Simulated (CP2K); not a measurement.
## TeAs under changes of volume

One of the cells (26.136 Å³/atom); the others are scaled copies at fixed shape and fractional positions:

```
Te As
1.0
     4.19691    0.00000    0.00000
     2.09846    3.63463    0.00000
     2.09846    1.21154    3.42677
Te As
1 1
Cartesian
  4.1969 2.4231 1.7134
  0.0000 0.0000 0.0000
```

The cell comes from a database or a generator and needn't be the stable form of this composition.

| Item | Value |
| --- | --- |
| Program | CP2K 2026.2 |
| Functional | r2SCAN |
| Potentials or basis | POTENTIAL_UZH Te GTH-SCAN-q6, As GTH-SCAN-q5; TZVP-MOLOPT-SCAN-GTH basis |
| Density cutoff | 9184 eV |
| k mesh | 8 × 8 × 8 |
| Occupations | fermi-dirac, width 0.05 eV |
| Spin | no spin polarisation |

| volume (Å³/atom) | energy over the lowest point (meV/atom) | pressure (GPa) |
| --- | --- | --- |
| 24.568 | ? | ? |
| 25.091 | 2.89 | 1.6 |
| 25.614 | 0.00 | 0.2 |
| 26.136 | 1.56 | -1.1 |
| 26.659 | 7.15 | -2.3 |
| 27.182 | 16.39 | -3.4 |
| 27.705 | 28.89 | -4.3 |

**Question.** What does the run at 24.568 Å³/atom give?

**Answer.** Energy over the lowest point 10.67 meV/atom; pressure 3.2 GPa.

Worked out: A Birch-Murnaghan fit of order 3 (a polynomial in V^(-2/3)) to the other rows has its minimum at 25.68 Å³/atom with B0 = V·E''(V) = 66 GPa and B' = 4.1. It gives 10.74 meV/atom at 24.568 Å³/atom, against the run's 10.67, and -dE/dV = 3.2 GPa, against 3.2.

Energies are extrapolated to zero smearing.

Caveats: the basis of atomic orbitals isn't converged, which shifts pressures, moduli and gaps.

Timing: 7 timed runs behind this (r2SCAN single point; inputs of 2 atoms) took 30 to 44 s of wall time each (median 35 s), on one thread of AMD EPYC 7R32 (Zen 2). Launch command: `OMP_NUM_THREADS=1 cp2k.psmp -i teas_eos.inp -o teas_eos.out`. The hosts were shared, so the times are rough.
